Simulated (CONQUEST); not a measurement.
# Si under changes of volume

One of the cells (20.165 Å³/atom); the others are scaled copies at fixed shape and fractional positions:

```
Si
1.0
     3.84928    0.00000    0.00000
     0.00000    3.84928    0.00000
     0.00000    0.00000    5.44370
Si
4
Direct
  0.00000 0.00000 0.50000
  0.50000 0.50000 0.00000
  0.00000 0.50000 0.25000
  0.50000 0.00000 0.75000
```

```yaml
Program: CONQUEST 1.3
Functional: PBEsol
Potentials_or_basis: PseudoDojo NC PBEsol, DZP, grid of 36 × 36 × 60 points
k_mesh: 7 × 7 × 5
Occupations: fermi-dirac, width 0.05 eV
Spin: no spin polarisation
```

```csv
volume (Å³/atom),energy over the lowest point (meV/atom),pressure (GPa),gap on the mesh (eV)
18.955,25.99,7.0,0.33
19.358,11.53,4.5,0.36
19.761,3.10,2.2,0.40
20.165,0.00,0.2,0.43
20.568,?,?,?
20.971,7.39,-3.2,0.49
21.375,17.27,-4.7,0.52
```

Q: What does the run at 20.568 Å³/atom give?

A: Energy over the lowest point 1.54 meV/atom; pressure -1.5 GPa; gap on the mesh 0.46 eV.

Worked out: A Birch-Murnaghan fit of order 3 (a polynomial in V^(-2/3)) to the other rows has its minimum at 20.22 Å³/atom with B0 = V·E''(V) = 94 GPa and B' = 4.4. It gives 1.55 meV/atom at 20.568 Å³/atom, against the run's 1.54, and -dE/dV = -1.5 GPa, against -1.5. A straight line through the other rows of the gap, of slope 1.59 eV per unit of ln V, gives 0.46 eV, against the run's 0.46.

Energies are extrapolated to zero smearing.

Caveats: an odd mesh through Γ misses points on the zone boundary, where band edges often lie; the basis of atomic orbitals isn't converged, which shifts pressures, moduli and gaps; the run breaks the cell's symmetry a little.

Cost: 7 timed runs behind this (PBEsol equation of state) took 38 to 46 s of wall time each (median 41 s), on one thread of Intel Xeon Platinum 8375C (Ice Lake). Launch command: `OMP_NUM_THREADS=1 Conquest`. The hosts were shared, so the times are rough.
